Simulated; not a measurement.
# Co3Si4Ru: properties of a relaxed candidate, part 2 of 4

Aim: for this structure of Co3Si4Ru, compute bands, density of states and charges and fit an equation of state.

DFT PBE, scalar-relativistic, plane waves, PAW. The steps go on from the part before.

### 3 Point at V/V0 = 0.97

The input, input.yaml:

```yaml
crystal:
  lattice:
    - [2.8346413217, 0.0, 0.0]
    - [0.0, 2.8346413217, 0.0]
    - [0.0, 0.0, 10.8892070145]
  atoms:
    - { symbol: Co, position: [0.0, 0.0, 0.7437680591], spin: -0.35 }
    - { symbol: Co, position: [0.0, 0.0, 0.2562319409], spin: -0.35 }
    - { symbol: Co, position: [0.0, 0.0, 0.5], spin: -0.58 }
    - { symbol: Si, position: [0.5, 0.5, 0.8637801472] }
    - { symbol: Si, position: [0.5, 0.5, 0.1362198528] }
    - { symbol: Si, position: [0.5, 0.5, 0.378245554] }
    - { symbol: Si, position: [0.5, 0.5, 0.621754446] }
    - { symbol: Ru, position: [0.0, 0.0, 0.0] }
basis:
  ecutwfc: 420
kpoints:
  mp_grid: { grid: [14, 14, 4] }
hamiltonian:
  xc: pbe
scf:
  occupations: { method: gaussian, width: 0.1 }
output:
  forces: true
  stress: true
  eigenvalues: true
  populations: true
magnetization:
  spin_polarized: true
relax:
  adjacent_minimum: "off"
  f_tol: 0.01
  max_steps: 30
  cell: { stress_tol: 0.1, fix: [volume] }
```

The run is started by

```
dft run input.yaml --threads 1 --pin off --max-ram 2560MiB --backend cpu --events-out ev --progress --plain --runs-dir out
```

Standard output:

```text
Warning: RAYON_NUM_THREADS=1 ignored (pool sized by the plan → 1); use --threads N
Engine: dft, aarch64-unknown-linux-gnu
Pseudopotentials: kind: paw
Pseudopotential: Co, paw, valence charge 17, recommended cutoff 420 eV (normal), Co.paw
Pseudopotential: Si, paw, valence charge 4, recommended cutoff 420 eV (normal), Si.paw
Pseudopotential: Ru, paw, valence charge 16, recommended cutoff 420 eV (normal), Ru.paw
Functional definition: PBE
  parameter kappa = 0.804
  parameter beta = 0.06672455060314922
  exchange = pbe_x(kappa = kappa, mu = beta*pi^2/3)
  correlation = pbe_c(beta = beta)
Crystal: 8 atoms, lattice volume = 87.497 Å³
Basis set: ecut = 420 eV, 1713 PW (Γ), exchange–correlation on 40×40×150 points (8 copies of the dense FFT grid, shifted against one another)
Bands: 51, of which v1, the nominal top of the filled ones, is band 42 counted from 1 (41 counted from 0)
Symmetry: 16 space group operations
Space group: P4/mmm (ITA 123), of the structure as read, at distance tolerance 4.4e-5 Å
Magnetic group: BNS 123.339 (UNI 999), of the structure as read, at distance tolerance 4.4e-5 Å
k-points: 108 of 784
Non-local potential: Co, projectors of the file, l = 0: 3, l = 1: 2, l = 2: 3, l = 3: 1
Non-local potential: Si, projectors of the file, l = 0: 2, l = 1: 2, l = 2: 2
Non-local potential: Ru, projectors of the file, l = 0: 3, l = 1: 2, l = 2: 2, l = 3: 1
PAW form: soft (Blöchl's): semilocal exchange-correlation on the pseudo side does not see the compensation charge
PAW one-centre angular grid: Co, 590 points (default); XC on 64 Gauss nodes
PAW one-centre angular grid: Si, 110 points (default); XC on 64 Gauss nodes
PAW one-centre angular grid: Ru, 590 points (default); XC on 64 Gauss nodes
Initial density: superposition of atomic densities (chi_scale 0.1, normalization cell)
Starting moments: Σ|m| = 1.28 μB on 3 of 8 sites
Initial wavefunctions: pseudopotential atomic-orbital guess
Functional: x = pbe(κ = 0.804, μ = 0.2195149727645171), c = pbe(β = 0.06672455060314922)
SCF iter   1: F=—  HF=-23799.339011 eV  |F-HF|=—  |Δ(HF+E_count)|=         —  Δρ=5.51e-2 (↑5.51e-2 ↓4.05e-2)  dr2=6.87e0  dr2_m=1.28e-1  M=-1.415 μB ∫|m|=1.484 μB  β_m=0.30  ethr=3.10e-3  ⟨swp⟩=8.8  Hψ=44543  notcnv=0
Mixer restart at iter 1: flushing history
preconditioner: auto → Kerker (q_TF=auto, 2.704 Å⁻¹)  [metal: Δε(μ)=0.003 eV  Ē_g=6.969 eV  σ=0.100 eV  W_gap=0.01  n_scr=28 (ndim 8)  ℏωp=28.3 eV  f_vac=0.000  D(μ)=7.94/eV (n_scr^D=94)]
spin=Collinear: Kerker preconditioning applied to the charge; magnetization (m = ρ↑ − ρ↓) channel mixes plain (no charge-response kernel on spin).
SCF iter   2: F=—  HF=-23798.290739 eV  |F-HF|=—  |Δ(HF+E_count)|=    1.05e0  Δρ=2.55e-2 (↑2.21e-2 ↓2.55e-2)  dr2=2.42e0  dr2_m=6.74e-2  M=-1.407 μB ∫|m|=1.485 μB  β_m=0.35  ethr=3.10e-3  ⟨swp⟩=2.1  Hψ=17639  notcnv=0  defer=514
SCF iter   3: F=—  HF=-23800.765668 eV  |F-HF|=—  |Δ(HF+E_count)|=    2.47e0  Δρ=1.98e-2 (↑1.55e-2 ↓1.98e-2)  dr2=1.54e0  dr2_m=2.82e-2  M=-1.396 μB ∫|m|=1.482 μB  β_m=0.67  ethr=2.91e-3  ⟨swp⟩=2.0  Hψ=13483  notcnv=0  defer=515
SCF iter   4: F=—  HF=-23803.726796 eV  |F-HF|=—  |Δ(HF+E_count)|=    2.96e0  Δρ=2.30e-2 (↑2.30e-2 ↓1.75e-2)  dr2=2.15e0  dr2_m=8.47e-3  M=-1.241 μB ∫|m|=1.376 μB  β_m=0.74  ethr=1.85e-3  ⟨swp⟩=2.6  Hψ=17612  notcnv=0  defer=569
SCF iter   5: F=—  HF=-23803.644444 eV  |F-HF|=—  |Δ(HF+E_count)|=   8.24e-2  Δρ=1.30e-2 (↑6.46e-3 ↓1.30e-2)  dr2=1.94e-1  dr2_m=1.31e-2  M=-1.100 μB ∫|m|=1.251 μB  β_m=0.81  ethr=1.85e-3  ⟨swp⟩=3.1  Hψ=19411  notcnv=0  defer=570
SCF iter   6: F=—  HF=-23803.849152 eV  |F-HF|=—  |Δ(HF+E_count)|=         —  Δρ=8.63e-3 (↑6.71e-3 ↓8.63e-3)  dr2=1.22e-1  dr2_m=3.14e-2  M=-0.984 μB ∫|m|=1.114 μB  β_m=0.81  ethr=2.33e-4  ⟨swp⟩=2.1  Hψ=18190  notcnv=0  defer=585
SCF iter   7: F=—  HF=-23803.839803 eV  |F-HF|=—  |Δ(HF+E_count)|=   9.35e-3  Δρ=9.06e-3 (↑9.06e-3 ↓5.28e-3)  dr2=1.65e-1  dr2_m=8.12e-3  M=-0.951 μB ∫|m|=1.064 μB  β_m=0.71  ethr=1.47e-4  ⟨swp⟩=2.0  Hψ=21419  notcnv=0  defer=585
SCF iter   8: F=—  HF=-23803.836233 eV  |F-HF|=—  |Δ(HF+E_count)|=   3.57e-3  Δρ=6.32e-3 (↑6.32e-3 ↓2.46e-3)  dr2=6.67e-2  dr2_m=4.61e-3  M=-0.927 μB ∫|m|=1.035 μB  β_m=0.64  ethr=1.47e-4  ⟨swp⟩=2.0  Hψ=16886  notcnv=0  defer=571
SCF iter   9: F=—  HF=-23803.838015 eV  |F-HF|=—  |Δ(HF+E_count)|=   1.78e-3  Δρ=2.04e-3 (↑2.04e-3 ↓1.03e-3)  dr2=4.80e-3  dr2_m=2.67e-4  M=-0.877 μB ∫|m|=0.973 μB  β_m=0.82  ethr=8.03e-5  ⟨swp⟩=2.0  Hψ=15195  notcnv=0  defer=570
SCF iter  10: F=—  HF=-23803.839845 eV  |F-HF|=—  |Δ(HF+E_count)|=   1.83e-3  Δρ=7.66e-4 (↑7.66e-4 ↓3.97e-4)  dr2=4.88e-4  dr2_m=2.06e-4  M=-0.843 μB ∫|m|=0.932 μB  β_m=0.91  ethr=5.79e-6  ⟨swp⟩=2.0  Hψ=14944  notcnv=0  defer=570
SCF iter  11: F=—  HF=-23803.839960 eV  |F-HF|=—  |Δ(HF+E_count)|=   1.16e-4  Δρ=5.55e-4 (↑2.71e-4 ↓5.55e-4)  dr2=3.30e-4  dr2_m=3.69e-5  M=-0.820 μB ∫|m|=0.905 μB  β_m=0.92  ethr=5.88e-7  ⟨swp⟩=2.0  Hψ=19782  notcnv=0  defer=571
SCF iter  12: F=—  HF=-23803.839953 eV  |F-HF|=—  |Δ(HF+E_count)|=   7.56e-6  Δρ=6.26e-4 (↑6.26e-4 ↓2.24e-4)  dr2=2.31e-4  dr2_m=1.18e-4  M=-0.804 μB ∫|m|=0.889 μB  β_m=0.96  ethr=3.98e-7  ⟨swp⟩=2.0  Hψ=15805  notcnv=0  defer=570
SCF iter  13: F=—  HF=-23803.840004 eV  |F-HF|=—  |Δ(HF+E_count)|=   5.07e-5  Δρ=4.75e-4 (↑3.97e-4 ↓4.75e-4)  dr2=4.25e-4  dr2_m=3.62e-5  M=-0.779 μB ∫|m|=0.860 μB  β_m=0.49  ethr=2.79e-7  ⟨swp⟩=2.0  Hψ=17245  notcnv=0  defer=570
SCF iter  14: F=—  HF=-23803.839952 eV  |F-HF|=—  |Δ(HF+E_count)|=   5.16e-5  Δρ=2.22e-4 (↑1.67e-4 ↓2.22e-4)  dr2=1.19e-4  dr2_m=1.10e-6  M=-0.754 μB ∫|m|=0.832 μB  β_m=0.85  ethr=2.79e-7  ⟨swp⟩=2.0  Hψ=17451  notcnv=0  defer=566
SCF iter  15: F=—  HF=-23803.839972 eV  |F-HF|=—  |Δ(HF+E_count)|=   1.95e-5  Δρ=1.46e-4 (↑1.22e-4 ↓1.46e-4)  dr2=5.52e-5  dr2_m=6.56e-7  M=-0.747 μB ∫|m|=0.825 μB  β_m=0.88  ethr=1.43e-7  ⟨swp⟩=1.3  Hψ=11328  notcnv=0  defer=565
SCF iter  16: F=—  HF=-23803.839974 eV  |F-HF|=—  |Δ(HF+E_count)|=   2.27e-6  Δρ=8.37e-5 (↑8.37e-5 ↓5.06e-5)  dr2=1.35e-5  dr2_m=2.89e-7  M=-0.726 μB ∫|m|=0.802 μB  β_m=0.78  ethr=6.64e-8  ⟨swp⟩=2.0  Hψ=17689  notcnv=0  defer=565
SCF iter  17: F=—  HF=-23803.839973 eV  |F-HF|=—  |Δ(HF+E_count)|=   5.13e-7  Δρ=4.36e-5 (↑4.36e-5 ↓2.52e-5)  dr2=2.57e-6  dr2_m=8.32e-8  M=-0.726 μB ∫|m|=0.801 μB  β_m=0.89  ethr=1.63e-8  ⟨swp⟩=1.5  Hψ=11509  notcnv=0  defer=565
SCF iter  18: F=—  HF=-23803.839973 eV  |F-HF|=—  |Δ(HF+E_count)|=   1.19e-7  Δρ=5.86e-6 (↑5.86e-6 ↓4.92e-6)  dr2=2.08e-8  dr2_m=1.99e-8  M=-0.728 μB ∫|m|=0.804 μB  β_m=0.87  ethr=3.09e-9  ⟨swp⟩=2.0  Hψ=14653  notcnv=0  defer=565
SCF iter  19: F=—  HF=-23803.839973 eV  |F-HF|=—  |Δ(HF+E_count)|=   2.39e-9  Δρ=8.27e-6 (↑8.27e-6 ↓7.83e-6)  dr2=1.86e-7  dr2_m=6.76e-9  M=-0.728 μB ∫|m|=0.804 μB  β_m=0.87  ethr=2.51e-11  ⟨swp⟩=2.2  Hψ=20228  notcnv=0  defer=565
SCF iter  20: F=—  HF=-23803.839973 eV  |F-HF|=—  |Δ(HF+E_count)|=   2.79e-9  Δρ=3.31e-6 (↑3.31e-6 ↓2.84e-6)  dr2=2.10e-8  dr2_m=7.87e-10  M=-0.729 μB ∫|m|=0.804 μB  β_m=0.88  ethr=2.51e-11  ⟨swp⟩=2.1  Hψ=20144  notcnv=0  defer=565
SCF iter  21: F=-23803.839973 eV  HF=-23803.839973 eV  |F-HF|=1.54e-8  |Δ(HF+E_count)|=   1.25e-9  Δρ=2.81e-6 (↑2.81e-6 ↓2.14e-6)  dr2=1.63e-8  dr2_m=1.24e-10  M=-0.729 μB ∫|m|=0.804 μB  ethr=2.51e-11  ⟨swp⟩=9.2  Hψ=38786  notcnv=0
SCF 1 converged in 21 iterations: F = -23803.839973 eV  dr2 = 1.63e-8
relax step   1: F+E_penalty+E_count = -23803.83997345 eV  Δ(F+E_penalty+E_count) = +0.000e0 eV  max|allowed force component| = 1.290e-1 eV/Å  Δτ_max = 0.0000 Å  P = +6.886 GPa  Ω = 87.497 Å³  fix = [volume]  reactions: volume +6.886 GPa  (21 SCF iters, dr2 threshold 1.00e-7 eV, accepted)
[... 26 lines left out ...]
relax step   2: F+E_penalty+E_count = -23803.84679681 eV  Δ(F+E_penalty+E_count) = -6.823e-3 eV  max|allowed force component| = 9.939e-2 eV/Å  Δτ_max = 0.0081 Å  P = +6.592 GPa  Ω = 87.497 Å³  energy of the carried Pulay correction = -8.068e-18 eV  fix = [volume]  reactions: volume +6.592 GPa  (17 SCF iters, dr2 threshold 8.00e-7 eV, accepted)
[... 15 lines left out ...]
relax step   3: F+E_penalty+E_count = -23803.85582404 eV  Δ(F+E_penalty+E_count) = -9.027e-3 eV  max|allowed force component| = 8.602e-2 eV/Å  Δτ_max = 0.0059 Å  P = +6.569 GPa  Ω = 87.497 Å³  energy of the carried Pulay correction = -8.068e-18 eV  fix = [volume]  reactions: volume +6.569 GPa  (10 SCF iters, dr2 threshold 8.00e-7 eV, accepted)
[... 17 lines left out ...]
relax step   4: F+E_penalty+E_count = -23803.85786968 eV  Δ(F+E_penalty+E_count) = -2.046e-3 eV  max|allowed force component| = 2.867e-2 eV/Å  Δτ_max = 0.0099 Å  P = +6.542 GPa  Ω = 87.497 Å³  fix = [volume]  reactions: volume +6.542 GPa  (11 SCF iters, dr2 threshold 8.00e-7 eV, accepted)
[... 15 lines left out ...]
relax step   5: F+E_penalty+E_count = -23803.85798313 eV  Δ(F+E_penalty+E_count) = -1.134e-4 eV  max|allowed force component| = 8.697e-3 eV/Å  Δτ_max = 0.0019 Å  P = +6.556 GPa  Ω = 87.497 Å³  fix = [volume]  reactions: volume +6.556 GPa  (10 SCF iters, dr2 threshold 5.14e-8 eV, accepted)
[... 16 lines left out ...]
relax step   6: F+E_penalty+E_count = -23803.85803542 eV  Δ(F+E_penalty+E_count) = -5.229e-5 eV  max|allowed force component| = 8.672e-3 eV/Å  Δτ_max = 0.0000 Å  P = +6.559 GPa  Ω = 87.497 Å³  fix = [volume]  reactions: volume +6.559 GPa  stress off target by 7.78e-4 GPa on what of the cell is left free  SCF on the basis re-selected at this cell (its energy is not comparable with the rows above)  (9 SCF iters)
basis re-selected at this cell: Δ(F+E_penalty+E_count) = -5.229e-5 eV, ΔP = +0.002 GPa vs the last step (what re-selecting the basis moved, of the pressure what is left beyond the Pulay correction that the steps carried, after the strain that the cell walked since its last selection, with what the two solves' SCF thresholds leave and, on support functions, any second-order correction that the steps lacked; it is no measure of the basis error at this ecutwfc). The dense FFT grid was sized anew with the basis: this SCF ran on 20×20×72 points, the steps before it on 20×20×75, so part of this shift can come from that change (see relax.cell in the input reference). This SCF's stress stands 7.78e-4 GPa from its target on what of the cell is left free (relax.cell.stress_tol is 1.00e-1 GPa) and its largest allowed force component is 8.67e-3 eV/Å (relax.f_tol is 1.00e-2 eV/Å): within both
SCF converged after 9 iterations
Magnetization: -0.0000 μB (41.5000 up, 41.5000 down)
Absolute magnetization: 0.0000 μB (∫|ρ↑−ρ↓|, with the PAW one-centre terms)
Spin contamination: 0.0000 ħ² per cell (⟨S²⟩ above its minimum at these occupations)
Per-site moments (μB) at R_I (Å): [(-1.8927458775885106e-8, 0.988882002785047), (-1.892745858234639e-8, 0.988882002785047), (-1.3672076109585707e-8, 0.9891069073409067), (-1.1778475099617547e-10, 0.988882002785047), (-1.1778475879007564e-10, 0.988882002785047), (-1.2481703015138071e-10, 0.9891069073409067), (-1.2481703452130879e-10, 0.9891069073409067), (1.8958735959081512e-10, 1.032136565346717)]
Free energy (F): -23803.858035 eV
Harris-Foulkes:  -23803.858035 eV  (|F-HF|=7.28e-12)
Internal energy: -23803.836178 eV  (E = F + TS)
E sigma→0 (E₀):  -23803.847107 eV
Entropy (-TS):   -0.021857 eV (-2.732 meV/atom)
Fermi energy:    18.459843 eV
--- Per-component energies (eV) ---
  E_band       = -712.661369
  E_kinetic    = 2078.703799
  E_local      = -12216.327290  (includes V_loc(G=0)·N_el)
  E_nonlocal   = 1813.045887
  E_hartree    = 5194.811565
  E_xc         = -902.769582
  E_vxc        = -1061.772241  (∫ρ·V_xc dr)
  E_paw        = -10067.058923  (= ΣΔE_a)
  E_vpaw       = -1715.934492  (= ΣTr[D̂ρ^β])
  E_aug_tail   = 0.000144  (compensation charges beyond the density's cutoff)
  E_ewald      = -9704.241777
  E_smearing   = -0.021857  (= −TS)
  E_closure    = -0.000000  (closes the sum)
  Σ components = -23803.858035   (vs F -23803.858035, Δ=0.00e0)
--- Forces (eV/Å), atoms counted from 1 ---
  atom   1  Co     0.00000000     0.00000000    -0.00867234
  atom   2  Co     0.00000000     0.00000000     0.00867234
  atom   3  Co     0.00000000    -0.00000000     0.00000000
  atom   4  Si     0.00000000     0.00000000     0.00183492
  atom   5  Si     0.00000000     0.00000000    -0.00183492
  atom   6  Si     0.00000000     0.00000000    -0.00821441
  atom   7  Si     0.00000000     0.00000000     0.00821441
  atom   8  Ru    -0.00000000    -0.00000000     0.00000000
  max |Σ_I F_I| component: 5.92e-31 eV/Å
--- Stress (GPa, compression-positive) ---
        6.559288      -0.000000       0.000000
       -0.000000       6.559288       0.000000
        0.000000       0.000000       6.558121
  P = ⅓ Tr σ = 6.5589 GPa (65.589 kbar)
--- Band table (eV; the first three rows and the last of 216) ---
  k-point 0 ↑: bands = ["-76.6379", "-76.6373", "-76.6124", "-54.5251", "-40.0692", "-40.0233", "-39.9850", "-39.9209", "-39.9209", "-39.9205", "-39.9205", "-39.8806", "-39.8806", "-24.6652", "-24.4184", "-24.4184", "4.2492", "5.4500", "5.8248", "8.7986", "9.7699", "13.0100", "13.4415", "13.7560", "14.4645", "14.7795", "15.0664", "15.4450", "15.4450", "15.5346", "16.1507", "16.1507", "16.2901", "16.2901", "17.0229", "17.1058", "17.2127", "17.3492", "17.3492", "17.8623", "18.7489", "18.8005", "19.6778", "20.6817", "20.6817", "22.7958", "22.7958", "22.8938", "23.0170", "23.0170", "24.6133"]
[... 3 lines left out ...]
--- Relaxed structure (5 steps of the walk, 5 accepted, 1 SCFs on fresh bases) ---
  F+E_penalty+E_count = -23803.85803542 eV   max|allowed force component| = 8.672e-3 eV/Å   (the final SCF, on the basis selected at the relaxed cell)
  cell:  # Å, volume = 87.4969 Å³
    - [2.8516403820261007, -1.229724348462587e-34, 0.0]
    - [-1.229724348462587e-34, 2.8516403820261007, 0.0]
    - [0.0, 0.0, 10.759769540689081]
  atoms:
    - { symbol: Co, position: [-5.397590994379137e-35, -7.845914383347669e-36, 0.7418108830607512] }
    - { symbol: Co, position: [-2.1066197181504314e-35, -3.201398469315222e-36, 0.25818911693924895] }
    - { symbol: Co, position: [2.4051957411953744e-35, 9.007043361855782e-36, 0.5] }
    - { symbol: Si, position: [0.5, 0.5, 0.8623117362519878] }
    - { symbol: Si, position: [0.5, 0.5, 0.13768826374801238] }
    - { symbol: Si, position: [0.5, 0.5, 0.37940548136671404] }
    - { symbol: Si, position: [0.5, 0.5, 0.620594518633286] }
    - { symbol: Ru, position: [-1.0450160806573006e-35, 1.5111264277441282e-35, -9.956667836710127e-21] }
--- Löwdin populations: 8 sites ---
  site symbol       q [e]    m [muB]
     0     Co     16.6679    -0.0000
     1     Co     16.6679    -0.0000
     2     Co     16.6775    -0.0000
     3     Si      3.9073    -0.0000
     4     Si      3.9073    -0.0000
     5     Si      4.0362    -0.0000
     6     Si      4.0362    -0.0000
     7     Ru     16.0738     0.0000
  spilling = 0.012359 (of n_electrons = 83.000000)
```

Wall time 8.8 min (1 thread of Arm Neoverse V2, shared host); peak memory 0.9 GiB.

The steps of the relaxation:

```csv
step,energy from step 1 (eV/cell),largest force component (eV/Å),pressure (GPa),volume (Å³)
1,0.0000,0.1290,6.89,87.50
2,-0.0068,0.0994,6.59,87.50
3,-0.0159,0.0860,6.57,87.50
4,-0.0179,0.0287,6.54,87.50
5,-0.0180,0.0087,6.56,87.50
6,-0.0181,0.0087,6.56,87.50
```

Step 1 is the start. Step 6 repeats the geometry before it on a plane-wave basis chosen anew for that cell, so its energy need not be comparable with the rows above.

|  | before | after | change |
| --- | --- | --- | --- |
| a (Å) | 2.835 | 2.852 | +0.6 % |
| b (Å) | 2.835 | 2.852 | +0.6 % |
| c (Å) | 10.889 | 10.760 | -1.2 % |
| volume (Å³/atom) | 10.94 | 10.94 | 0.0 % |
| shortest distance (Å) | 2.393 | 2.397 | +0.2 % |
| space group (0.01 Å) | P4/mmm | P4/mmm | same |

The run keeps the 16 symmetry operations of the start, so it could not have lowered the symmetry.

Site by site:

```csv
atom,Löwdin electrons
Co1,16.67
Co2,16.67
Co3,16.68
Si4,3.91
Si5,3.91
Si6,4.04
Si7,4.04
Ru8,16.07
```

The Löwdin counts miss 1.03 of the 83 electrons, which the atomic orbitals do not span, so they are no charges.

### 4 Changing settings: lower_state_search off, preconditioner kerker, accuracy medium, ecutwfc left out

The input, input.yaml:

```yaml
crystal:
  lattice:
    - [2.851640382, 0.0, 0.0]
    - [0.0, 2.851640382, 0.0]
    - [0.0, 0.0, 10.7597695407]
  atoms:
    - { symbol: Co, position: [0.0, 0.0, 0.7418108831], spin: -0.35 }
    - { symbol: Co, position: [0.0, 0.0, 0.2581891169], spin: -0.35 }
    - { symbol: Co, position: [0.0, 0.0, 0.5], spin: -0.58 }
    - { symbol: Si, position: [0.5, 0.5, 0.8623117363] }
    - { symbol: Si, position: [0.5, 0.5, 0.1376882637] }
    - { symbol: Si, position: [0.5, 0.5, 0.3794054814] }
    - { symbol: Si, position: [0.5, 0.5, 0.6205945186] }
    - { symbol: Ru, position: [0.0, 0.0, 0.0] }
kpoints:
  mp_grid: { grid: [14, 14, 4] }
hamiltonian:
  xc: pbe
scf:
  occupations: { method: gaussian, width: 0.1 }
  lower_state_search: "off"
  mixing: { preconditioner: kerker }
output:
  forces: true
  eigenvalues: true
  stress: true
magnetization:
  spin_polarized: true
accuracy: medium
```

The run is started by

```
dft run input.yaml --threads 1 --pin off --max-ram 2560MiB --backend cpu --events-out ev --progress --plain --runs-dir out
```

Standard output (excerpt; [...] marks lines left out):

```text
Warning: RAYON_NUM_THREADS=1 ignored (pool sized by the plan → 1); use --threads N
[...]
[... 5 set-up lines as earlier in the session ...]
[...]
Crystal: 8 atoms, lattice volume = 87.497 Å³
Basis set: ecut = 420 eV, 1719 PW (Γ), exchange–correlation on 40×40×144 points (8 copies of the dense FFT grid, shifted against one another)
[...]
WARN: the starting moments were not kept: the SCF closed with an absolute magnetisation of 1.0e-5 μB, where they sum to 1.28 μB in size (3 sites). That is at most 0.1 of that sum. Measured as dr2_m measures the in/out step, that magnetisation stands 6.6e-11 eV from none, at or under the [...]
  atom   2  Co     0.00000000     0.00000000     0.00866075
  atom   3  Co    -0.00000000     0.00000000     0.00000000
  atom   4  Si     0.00000000     0.00000000     0.00182219
  atom   5  Si     0.00000000     0.00000000    -0.00182219
  atom   6  Si     0.00000000     0.00000000    -0.00823958
  atom   7  Si     0.00000000     0.00000000     0.00823958
  atom   8  Ru    -0.00000000     0.00000000     0.00000000
[...]
--- Stress (GPa, compression-positive) ---
        6.559227       0.000000       0.000000
        0.000000       6.559227       0.000000
        0.000000       0.000000       6.558074
  P = ⅓ Tr σ = 6.5588 GPa (65.588 kbar)
--- Band table (eV; the first three rows and the last of 216) ---
[...]
```

Run time: 98 s. Hardware: 1 thread of Arm Neoverse V2, shared host; peak memory 0.85 GiB.

```csv
run,ending,energy change,pressure (GPa),gap (eV),force (eV/Å),cycles,time
step 3,converged,0,6.6,0.00,0.01,-,8.8 min
variant,converged,0.0 meV/atom,6.6,0.00,0.01,23,98 s
```

The changed input (search for lower states, mixing and accuracy level) leaves the energy the same to the digits printed.

(Part 2 of 4 ends here.)
